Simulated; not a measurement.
# SiGeP (doublet): PBE, r2SCAN, PBE0, B3LYP, wB97M-V, B2PLYP, RPA-PBE over vertical spin and charge gaps, cc-pVTZ, part 2 of 3

Gaussian basis; cc-pVTZ, all electrons in the functionals, frozen cores in the correlation of double hybrids and RPA. The steps go on from the part before.

## Step 14: B3LYP, charge 0, doublet

Input file in.yaml:

```yaml
crystal:
  periodic: [false, false, false]
  atoms:
    - {symbol: Ge, position_ang: [0.000000, 0.163769, 1.239903]}
    - {symbol: P, position_ang: [0.000000, -0.793827, -0.731696]}
    - {symbol: Si, position_ang: [0.000000, 0.451892, -2.399927]}
basis:
  gaussian: {orbitals: cc-pVTZ}
magnetization: {spin_polarized: true, initial_magnetization: 1}
hamiltonian: {xc: {name: B3LYP}}
```

The run is started by

```console
dft run in.yaml --threads 2 --pin off --events-out ev --progress --plain --max-ram 23808MiB --backend cuda --devices 0, --max-vram 18GiB
```

What it wrote (excerpt; [...] marks lines left out):

```text
Functional definition: B3LYP
  name "B3LYP"
  cite "Stephens, Devlin, Chabalowski & Frisch, J. Phys. Chem. 98, 11623 (1994) doi:10.1021/j100096a001"
  cite "Becke, Phys. Rev. A 38, 3098 (1988) doi:10.1103/PhysRevA.38.3098"
  cite "Lee, Yang & Parr, Phys. Rev. B 37, 785 (1988) doi:10.1103/PhysRevB.37.785"
  cite "Vosko, Wilk & Nusair, Can. J. Phys. 58, 1200 (1980) doi:10.1139/p80-159"
[...]
699 factors; integrals over basis functions are off by at most 1.1e-3 eV
[...]
mean field -73686.58668651 eV, -2707.9321141669 hartree, gradient 2.0e-5 eV, S^2 0.779698; 6 other end points of the search recorded, 0 dependent functions left out
reference -73686.58688452 eV, -2707.9321214437 hartree; 31, 30 occupied and 80, 81 virtual orbitals, 699 factors
Total energy: -73686.58688452 eV, -2707.9321214437 hartree
```

It took 10 s on 1 × H100 (card shared with other runs) with 2 threads of AMD EPYC 7R13, shared host; peak host memory 0.79 GiB.

From the report: ⟨S²⟩ of the determinant 0.780 (pure doublet: 0.75).

## Step 15: B3LYP, charge 0, quartet

Changes to in.yaml since step 14:

```diff
@@ -8,3 +8,3 @@
   gaussian: {orbitals: cc-pVTZ}
-magnetization: {spin_polarized: true, initial_magnetization: 1}
+magnetization: {spin_polarized: true, initial_magnetization: 3}
 hamiltonian: {xc: {name: B3LYP}}
```

The command is unchanged.

What it wrote (excerpt; [...] marks lines left out):

```text
Functional definition: B3LYP
  name "B3LYP"
  cite "Stephens, Devlin, Chabalowski & Frisch, J. Phys. Chem. 98, 11623 (1994) doi:10.1021/j100096a001"
  cite "Becke, Phys. Rev. A 38, 3098 (1988) doi:10.1103/PhysRevA.38.3098"
  cite "Lee, Yang & Parr, Phys. Rev. B 37, 785 (1988) doi:10.1103/PhysRevB.37.785"
  cite "Vosko, Wilk & Nusair, Can. J. Phys. 58, 1200 (1980) doi:10.1139/p80-159"
[...]
699 factors; integrals over basis functions are off by at most 1.1e-3 eV
[...]
mean field -73684.23291431 eV, -2707.8456146339 hartree, gradient 8.2e-6 eV, S^2 3.786950; 4 other end points of the search recorded, 0 dependent functions left out
reference -73684.23311843 eV, -2707.8456221354 hartree; 32, 29 occupied and 79, 82 virtual orbitals, 699 factors
Total energy: -73684.23311843 eV, -2707.8456221354 hartree
```

Run time: 4 s. Hardware: 1 × H100 (card shared with other runs) with 2 threads of AMD EPYC 7R13, shared host; peak host memory 0.8 GiB.

From the report: ⟨S²⟩ of the determinant 3.787 (pure quartet: 3.75).

From charge 0, doublet: +54.3 kcal/mol.

## Step 16: B3LYP, charge 1, singlet

Changes to in.yaml since step 15:

```diff
@@ -8,3 +8,3 @@
   gaussian: {orbitals: cc-pVTZ}
-magnetization: {spin_polarized: true, initial_magnetization: 3}
+total_charge: 1
 hamiltonian: {xc: {name: B3LYP}}
```

The run is started by

```console
dft run in.yaml --threads 1 --pin off --events-out ev --progress --plain --max-ram 3968MiB --backend cpu
```

What it wrote (excerpt; [...] marks lines left out):

```text
Functional definition: B3LYP
  name "B3LYP"
  cite "Stephens, Devlin, Chabalowski & Frisch, J. Phys. Chem. 98, 11623 (1994) doi:10.1021/j100096a001"
  cite "Becke, Phys. Rev. A 38, 3098 (1988) doi:10.1103/PhysRevA.38.3098"
  cite "Lee, Yang & Parr, Phys. Rev. B 37, 785 (1988) doi:10.1103/PhysRevB.37.785"
  cite "Vosko, Wilk & Nusair, Can. J. Phys. 58, 1200 (1980) doi:10.1139/p80-159"
[...]
966 factors; their error is unknown
[...]
mean field -73679.80692102 eV, -2707.6829623806 hartree, gradient 6.9e-5 eV, S^2 0.000000; 0 other end points of the search recorded, 0 dependent functions left out
reference -73679.80713480 eV, -2707.6829702369 hartree; 30, 30 occupied and 81, 81 virtual orbitals, 966 factors
Total energy: -73679.80713480 eV, -2707.6829702369 hartree
```

Wall time 2.3 s (1 thread of AMD EPYC 7R13, shared host); peak memory 0.25 GiB.

From charge 0, doublet: +156.3 kcal/mol.

## Step 17: B3LYP, charge 1, triplet

Changes to in.yaml since step 16:

```diff
@@ -9,2 +9,3 @@
 total_charge: 1
+magnetization: {spin_polarized: true, initial_magnetization: 2}
 hamiltonian: {xc: {name: B3LYP}}
```

The run is started by

```console
dft run in.yaml --threads 2 --pin off --events-out ev --progress --plain --max-ram 23808MiB --backend cuda --devices 0, --max-vram 18GiB
```

What it wrote (excerpt; [...] marks lines left out):

```text
Functional definition: B3LYP
  name "B3LYP"
  cite "Stephens, Devlin, Chabalowski & Frisch, J. Phys. Chem. 98, 11623 (1994) doi:10.1021/j100096a001"
  cite "Becke, Phys. Rev. A 38, 3098 (1988) doi:10.1103/PhysRevA.38.3098"
  cite "Lee, Yang & Parr, Phys. Rev. B 37, 785 (1988) doi:10.1103/PhysRevB.37.785"
  cite "Vosko, Wilk & Nusair, Can. J. Phys. 58, 1200 (1980) doi:10.1139/p80-159"
[...]
699 factors; integrals over basis functions are off by at most 1.1e-3 eV
[...]
mean field -73677.68376184 eV, -2707.6049377198 hartree, gradient 2.5e-6 eV, S^2 2.006676; 12 other end points of the search recorded, 0 dependent functions left out
reference -73677.68396999 eV, -2707.6049453691 hartree; 31, 29 occupied and 80, 82 virtual orbitals, 699 factors
Total energy: -73677.68396999 eV, -2707.6049453691 hartree
```

Wall time 3.7 s (1 × H100 (card shared with other runs) with 2 threads of AMD EPYC 7R13, shared host); peak host memory 0.79 GiB.

From the report: ⟨S²⟩ of the determinant 2.007 (pure triplet: 2.00).

From charge 0, doublet: +205.3 kcal/mol.

## Step 18: wB97M-V, charge 0, doublet

Changes to in.yaml since step 17:

```diff
@@ -8,4 +8,4 @@
   gaussian: {orbitals: cc-pVTZ}
-total_charge: 1
-magnetization: {spin_polarized: true, initial_magnetization: 2}
-hamiltonian: {xc: {name: B3LYP}}
+magnetization: {spin_polarized: true, initial_magnetization: 1}
+hamiltonian: {xc: {name: wB97M-V}}
+output: {forces: true, orbitals: {seedname: orbitals}}
```

The command is unchanged.

What it wrote:

```text
Functional definition: wB97M-V
  name "wB97M-V"
  cite "Mardirossian & Head-Gordon, J. Chem. Phys. 144, 214110 (2016) doi:10.1063/1.4952647"
  cite "Becke, J. Chem. Phys. 107, 8554 (1997) doi:10.1063/1.475007"
  cite "Vydrov & Van Voorhis, J. Chem. Phys. 133, 244103 (2010) doi:10.1063/1.3521275"
  # Of w^i u^j: cxij and so on, Table III.
  parameter omega = 0.3/bohr
  parameter cx = 0.15
  parameter cx01 = 1.007
  parameter cx10 = 0.259
  parameter css00 = 0.443
  parameter css04 = -1.437
  parameter css10 = -4.535
  parameter css20 = -3.390
  parameter css43 = 4.278
  parameter cos00 = 1.000
  parameter cos10 = 1.358
  parameter cos20 = 2.924
  parameter cos21 = -8.812
  parameter cos60 = -1.390
  parameter cos61 = 9.142
  parameter b = 6.0
  parameter c = 0.01
  gx(w, u) = 1 - cx + cx01*u + cx10*w
  gss(w, u) = css00 + css04*u^4 + css10*w + css20*w^2 + css43*w^4*u^3
  gos(w, u) = cos00 + cos10*w + (cos20 + cos21*u)*w^2 + (cos60 + cos61*u)*w^6
  exchange = spin_sum(e_x_unif_sr(omega)*gx(b97_w, b97_u_x)) + cx*exact_x_sr(omega) + exact_x_lr(omega)
  correlation = spin_sum(e_c_pw_mod_same_spin*gss(b97_w, b97_u_same))
      + integral(e_c_pw_mod_opposite_spin*gos(b97_w_opposite, b97_u_opposite)) + vv10(b, c)
699 factors; integrals over basis functions are off by at most 1.1e-3 eV
168 factors; integrals over basis functions are off by at most 7.0e-5 eV
mean field evaluation 1: about -73678.9519 eV, gradient 1.3e1 eV
mean field evaluation 2: about -73679.0311 eV, gradient 1.4e1 eV
mean field evaluation 4: about -73680.1385 eV, gradient 7.0e-1 eV
mean field evaluation 8: about -73680.1922 eV, gradient 6.8e-2 eV
mean field evaluation 16: about -73680.1926 eV, gradient 2.8e-3 eV
mean field evaluation 32: about -73679.9601 eV, gradient 2.3e0 eV
mean field -73680.19256131 eV, -2707.6971344000 hartree, gradient 1.8e-5 eV, S^2 0.795859; 4 other end points of the search recorded, 0 dependent functions left out
the calculation of the forces begins
reference -73680.19259548 eV, -2707.6971356555 hartree; 31, 30 occupied and 80, 81 virtual orbitals, 699 factors
Total energy: -73680.19259548 eV, -2707.6971356555 hartree
Atom 0 at     0.000000     0.163769     1.239903 Å, force    -0.000000     0.123150     0.149376 eV/Å
Atom 1 at     0.000000    -0.793827    -0.731696 Å, force     0.000000     0.015866    -0.415626 eV/Å
Atom 2 at     0.000000     0.451892    -2.399927 Å, force    -0.000000    -0.139017     0.266250 eV/Å
Dipole moment:     0.000000     0.178227     0.035740 e Å
```

It took 12 s on 1 × H100 (card shared with other runs) with 2 threads of AMD EPYC 7R13, shared host; peak host memory 0.87 GiB.

From the report: ⟨S²⟩ of the determinant 0.796 (pure doublet: 0.75).

## Step 19: wB97M-V, charge 0, quartet

Changes to in.yaml since step 18:

```diff
@@ -8,3 +8,3 @@
   gaussian: {orbitals: cc-pVTZ}
-magnetization: {spin_polarized: true, initial_magnetization: 1}
+magnetization: {spin_polarized: true, initial_magnetization: 3}
 hamiltonian: {xc: {name: wB97M-V}}
```

Same command.

What it wrote:

```text
Functional definition: wB97M-V
  name "wB97M-V"
  cite "Mardirossian & Head-Gordon, J. Chem. Phys. 144, 214110 (2016) doi:10.1063/1.4952647"
  cite "Becke, J. Chem. Phys. 107, 8554 (1997) doi:10.1063/1.475007"
  cite "Vydrov & Van Voorhis, J. Chem. Phys. 133, 244103 (2010) doi:10.1063/1.3521275"
  # Of w^i u^j: cxij and so on, Table III.
  parameter omega = 0.3/bohr
  parameter cx = 0.15
  parameter cx01 = 1.007
  parameter cx10 = 0.259
  parameter css00 = 0.443
  parameter css04 = -1.437
  parameter css10 = -4.535
  parameter css20 = -3.390
  parameter css43 = 4.278
  parameter cos00 = 1.000
  parameter cos10 = 1.358
  parameter cos20 = 2.924
  parameter cos21 = -8.812
  parameter cos60 = -1.390
  parameter cos61 = 9.142
  parameter b = 6.0
  parameter c = 0.01
  gx(w, u) = 1 - cx + cx01*u + cx10*w
  gss(w, u) = css00 + css04*u^4 + css10*w + css20*w^2 + css43*w^4*u^3
  gos(w, u) = cos00 + cos10*w + (cos20 + cos21*u)*w^2 + (cos60 + cos61*u)*w^6
  exchange = spin_sum(e_x_unif_sr(omega)*gx(b97_w, b97_u_x)) + cx*exact_x_sr(omega) + exact_x_lr(omega)
  correlation = spin_sum(e_c_pw_mod_same_spin*gss(b97_w, b97_u_same))
      + integral(e_c_pw_mod_opposite_spin*gos(b97_w_opposite, b97_u_opposite)) + vv10(b, c)
699 factors; integrals over basis functions are off by at most 1.1e-3 eV
168 factors; integrals over basis functions are off by at most 7.0e-5 eV
mean field evaluation 1: about -73676.2037 eV, gradient 1.2e1 eV
mean field evaluation 2: about -73676.2211 eV, gradient 1.3e1 eV
mean field evaluation 4: about -73677.3049 eV, gradient 1.4e0 eV
mean field evaluation 8: about -73677.3900 eV, gradient 2.9e-1 eV
mean field evaluation 16: about -73677.7733 eV, gradient 1.6e-1 eV
mean field evaluation 32: about -73677.2750 eV, gradient 3.8e0 eV
mean field -73677.77574587 eV, -2707.6083180706 hartree, gradient 5.5e-6 eV, S^2 3.796248; 5 other end points of the search recorded, 0 dependent functions left out
the calculation of the forces begins
reference -73677.77577908 eV, -2707.6083192912 hartree; 32, 29 occupied and 79, 82 virtual orbitals, 699 factors
Total energy: -73677.77577908 eV, -2707.6083192912 hartree
Atom 0 at     0.000000     0.163769     1.239903 Å, force     0.000000     0.579257     0.905935 eV/Å
Atom 1 at     0.000000    -0.793827    -0.731696 Å, force    -0.000000    -0.992773    -0.572554 eV/Å
Atom 2 at     0.000000     0.451892    -2.399927 Å, force     0.000000     0.413516    -0.333381 eV/Å
Dipole moment:     0.000000     0.165378    -0.190802 e Å
```

Run time: 3.8 s. Hardware: 1 × H100 (card shared with other runs) with 2 threads of AMD EPYC 7R13, shared host; peak host memory 0.87 GiB.

From the report: ⟨S²⟩ of the determinant 3.796 (pure quartet: 3.75).

From charge 0, doublet: +55.7 kcal/mol.

## Step 20: wB97M-V, charge 1, singlet

Changes to in.yaml since step 19:

```diff
@@ -8,3 +8,3 @@
   gaussian: {orbitals: cc-pVTZ}
-magnetization: {spin_polarized: true, initial_magnetization: 3}
+total_charge: 1
 hamiltonian: {xc: {name: wB97M-V}}
```

The run is started by

```console
dft run in.yaml --threads 1 --pin off --events-out ev --progress --plain --max-ram 3968MiB --backend cpu
```

What it wrote (excerpt; [...] marks lines left out):

```text
Functional definition: wB97M-V
  name "wB97M-V"
  cite "Mardirossian & Head-Gordon, J. Chem. Phys. 144, 214110 (2016) doi:10.1063/1.4952647"
  cite "Becke, J. Chem. Phys. 107, 8554 (1997) doi:10.1063/1.475007"
  cite "Vydrov & Van Voorhis, J. Chem. Phys. 133, 244103 (2010) doi:10.1063/1.3521275"
  # Of w^i u^j: cxij and so on, Table III.
[...]
  gx(w, u) = 1 - cx + cx01*u + cx10*w
[...]
reference -73673.53919450 eV, -2707.4526276793 hartree; 30, 30 occupied and 81, 81 virtual orbitals, 956 factors
Total energy: -73673.53919450 eV, -2707.4526276793 hartree
Atom 0 at     0.000000     0.163769     1.239903 Å, force    -0.000000     0.064241    -0.434398 eV/Å
Atom 1 at     0.000000    -0.793827    -0.731696 Å, force    -0.000000    -0.383846     0.426809 eV/Å
Atom 2 at     0.000000     0.451892    -2.399927 Å, force     0.000000     0.319606     0.007589 eV/Å
Dipole moment:     0.000000     0.319245    -0.314244 e Å
```

Run time: 8.5 s. Hardware: 1 thread of AMD EPYC 7R13, shared host; peak memory 0.33 GiB.

From charge 0, doublet: +153.4 kcal/mol.

## Step 21: wB97M-V, charge 1, triplet

Changes to in.yaml since step 20:

```diff
@@ -9,3 +9,4 @@
 total_charge: 1
+magnetization: {spin_polarized: true, initial_magnetization: 2}
 hamiltonian: {xc: {name: wB97M-V}}
-output: {forces: true, orbitals: {seedname: orbitals}}
+output: {orbitals: {seedname: orbitals}}
```

The run is started by

```console
dft run in.yaml --threads 2 --pin off --events-out ev --progress --plain --max-ram 23808MiB --backend cuda --devices 0, --max-vram 18GiB
```

What it wrote (excerpt; [...] marks lines left out):

```text
Functional definition: wB97M-V
  name "wB97M-V"
  cite "Mardirossian & Head-Gordon, J. Chem. Phys. 144, 214110 (2016) doi:10.1063/1.4952647"
  cite "Becke, J. Chem. Phys. 107, 8554 (1997) doi:10.1063/1.475007"
  cite "Vydrov & Van Voorhis, J. Chem. Phys. 133, 244103 (2010) doi:10.1063/1.3521275"
  # Of w^i u^j: cxij and so on, Table III.
[...]
  gx(w, u) = 1 - cx + cx01*u + cx10*w
[...]
699 factors; integrals over basis functions are off by at most 1.1e-3 eV
168 factors; integrals over basis functions are off by at most 7.0e-5 eV
[...]
mean field -73671.37140012 eV, -2707.3729627052 hartree, gradient 2.9e-6 eV, S^2 2.004325; 4 other end points of the search recorded, 0 dependent functions left out
reference -73671.37143682 eV, -2707.3729640541 hartree; 31, 29 occupied and 80, 82 virtual orbitals, 699 factors
Total energy: -73671.37143682 eV, -2707.3729640541 hartree
```

Wall time 4.9 s (1 × H100 (card shared with other runs) with 2 threads of AMD EPYC 7R13, shared host); peak host memory 0.87 GiB.

From the report: ⟨S²⟩ of the determinant 2.004 (pure triplet: 2.00).

From charge 0, doublet: +203.4 kcal/mol.

## Step 22: B2PLYP, charge 0, doublet

Input file in.yaml:

```yaml
crystal:
  periodic: [false, false, false]
  atoms:
    - {symbol: Ge, position_ang: [0.000000, 0.163769, 1.239903]}
    - {symbol: P, position_ang: [0.000000, -0.793827, -0.731696]}
    - {symbol: Si, position_ang: [0.000000, 0.451892, -2.399927]}
basis:
  gaussian: {orbitals: cc-pVTZ}
magnetization: {spin_polarized: true, initial_magnetization: 1}
hamiltonian: {xc: {name: B2PLYP}}
correlation: {electrons: outside_noble_gas}
```

The command is unchanged.

What it wrote (excerpt; [...] marks lines left out):

```text
Functional definition: B2PLYP
  name "B2PLYP"
  cite "Grimme, J. Chem. Phys. 124, 034108 (2006) doi:10.1063/1.2148954"
  cite "Becke, Phys. Rev. A 38, 3098 (1988) doi:10.1103/PhysRevA.38.3098"
  cite "Lee, Yang & Parr, Phys. Rev. B 37, 785 (1988) doi:10.1103/PhysRevB.37.785"
[...]
699 factors; integrals over basis functions are off by at most 1.1e-3 eV
[...]
mean field -73663.60999119 eV, -2707.0877361881 hartree, gradient 7.5e-6 eV, S^2 0.851606; 6 other end points of the search recorded, 0 dependent functions left out
24 core orbitals not correlated: weight in the atoms' cores, before any rotation towards them, 0.999 or more for the frozen orbitals, at most 0.000 for the correlated occupied ones
reference -73663.61011731 eV, -2707.0877408228 hartree; 7, 6 occupied and 80, 81 virtual orbitals, 699 factors
second order -10.97144528 eV of doubles, -0.00000000 eV of singles
Total energy: -73666.57240753 eV, -2707.1966029807 hartree
```

Run time: 6.5 s. Hardware: 1 × H100 (card shared with other runs) with 2 threads of AMD EPYC 7R13, shared host; peak host memory 0.79 GiB.

From the report: ⟨S²⟩ of the determinant 0.852 (pure doublet: 0.75).

## Step 23: B2PLYP, charge 0, quartet

Changes to in.yaml since step 22:

```diff
@@ -8,3 +8,3 @@
   gaussian: {orbitals: cc-pVTZ}
-magnetization: {spin_polarized: true, initial_magnetization: 1}
+magnetization: {spin_polarized: true, initial_magnetization: 3}
 hamiltonian: {xc: {name: B2PLYP}}
```

Launched as before.

What it wrote (excerpt; [...] marks lines left out):

```text
Functional definition: B2PLYP
  name "B2PLYP"
  cite "Grimme, J. Chem. Phys. 124, 034108 (2006) doi:10.1063/1.2148954"
  cite "Becke, Phys. Rev. A 38, 3098 (1988) doi:10.1103/PhysRevA.38.3098"
  cite "Lee, Yang & Parr, Phys. Rev. B 37, 785 (1988) doi:10.1103/PhysRevB.37.785"
[...]
699 factors; integrals over basis functions are off by at most 1.1e-3 eV
[...]
mean field -73661.45462247 eV, -2707.0085278486 hartree, gradient 2.6e-6 eV, S^2 3.867482; 6 other end points of the search recorded, 0 dependent functions left out
24 core orbitals not correlated: weight in the atoms' cores, before any rotation towards them, 0.999 or more for the frozen orbitals, at most 0.000 for the correlated occupied ones
reference -73661.45475252 eV, -2707.0085326279 hartree; 8, 5 occupied and 79, 82 virtual orbitals, 699 factors
second order -10.20978081 eV of doubles, -0.00000000 eV of singles
Total energy: -73664.21139334 eV, -2707.1098373095 hartree
```

Run time: 2.9 s. Hardware: 1 × H100 (card shared with other runs) with 2 threads of AMD EPYC 7R13, shared host; peak host memory 0.79 GiB.

From the report: ⟨S²⟩ of the determinant 3.867 (pure quartet: 3.75).

From charge 0, doublet: +54.4 kcal/mol.

## Step 24: B2PLYP, charge 1, singlet

Changes to in.yaml since step 23:

```diff
@@ -8,3 +8,3 @@
   gaussian: {orbitals: cc-pVTZ}
-magnetization: {spin_polarized: true, initial_magnetization: 3}
+total_charge: 1
 hamiltonian: {xc: {name: B2PLYP}}
```

The run is started by

```console
dft run in.yaml --threads 1 --pin off --events-out ev --progress --plain --max-ram 3968MiB --backend cpu
```

What it wrote (excerpt; [...] marks lines left out):

```text
Functional definition: B2PLYP
  name "B2PLYP"
  cite "Grimme, J. Chem. Phys. 124, 034108 (2006) doi:10.1063/1.2148954"
  cite "Becke, Phys. Rev. A 38, 3098 (1988) doi:10.1103/PhysRevA.38.3098"
  cite "Lee, Yang & Parr, Phys. Rev. B 37, 785 (1988) doi:10.1103/PhysRevB.37.785"
[...]
699 factors; integrals over basis functions are off by at most 1.1e-3 eV
[...]
mean field -73657.02200344 eV, -2706.8456321038 hartree, gradient 8.4e-6 eV, S^2 0.000000; 0 other end points of the search recorded, 0 dependent functions left out
24 core orbitals not correlated: weight in the atoms' cores, before any rotation towards them, 0.999 or more for the frozen orbitals, at most 0.000 for the correlated occupied ones
reference -73657.02213830 eV, -2706.8456370597 hartree; 6, 6 occupied and 81, 81 virtual orbitals, 699 factors
second order -10.87578885 eV of doubles, -0.00000000 eV of singles
Total energy: -73659.95860129 eV, -2706.9535500841 hartree
```

Wall time 4 s (1 thread of AMD EPYC 7R13, shared host); peak memory 0.27 GiB.

From charge 0, doublet: +152.5 kcal/mol.

## Step 25: B2PLYP, charge 1, triplet

Changes to in.yaml since step 24:

```diff
@@ -9,2 +9,3 @@
 total_charge: 1
+magnetization: {spin_polarized: true, initial_magnetization: 2}
 hamiltonian: {xc: {name: B2PLYP}}
```

The run is started by

```console
dft run in.yaml --threads 2 --pin off --events-out ev --progress --plain --max-ram 23808MiB --backend cuda --devices 0, --max-vram 18GiB
```

What it wrote (excerpt; [...] marks lines left out):

```text
Functional definition: B2PLYP
  name "B2PLYP"
  cite "Grimme, J. Chem. Phys. 124, 034108 (2006) doi:10.1063/1.2148954"
  cite "Becke, Phys. Rev. A 38, 3098 (1988) doi:10.1103/PhysRevA.38.3098"
  cite "Lee, Yang & Parr, Phys. Rev. B 37, 785 (1988) doi:10.1103/PhysRevB.37.785"
[...]
699 factors; integrals over basis functions are off by at most 1.1e-3 eV
[...]
mean field -73655.13854061 eV, -2706.7764161212 hartree, gradient 1.6e-6 eV, S^2 2.011669; 8 other end points of the search recorded, 0 dependent functions left out
24 core orbitals not correlated: weight in the atoms' cores, before any rotation towards them, 0.999 or more for the frozen orbitals, at most 0.000 for the correlated occupied ones
reference -73655.13867225 eV, -2706.7764209591 hartree; 7, 5 occupied and 80, 82 virtual orbitals, 699 factors
second order -9.36025454 eV of doubles, -0.00000000 eV of singles
Total energy: -73657.66594098 eV, -2706.8692963718 hartree
```

It took 2.9 s on 1 × H100 (card shared with other runs) with 2 threads of AMD EPYC 7R13, shared host; peak host memory 0.79 GiB.

From the report: ⟨S²⟩ of the determinant 2.012 (pure triplet: 2.00).

From charge 0, doublet: +205.4 kcal/mol.

(Part 2 of 3 ends here.)
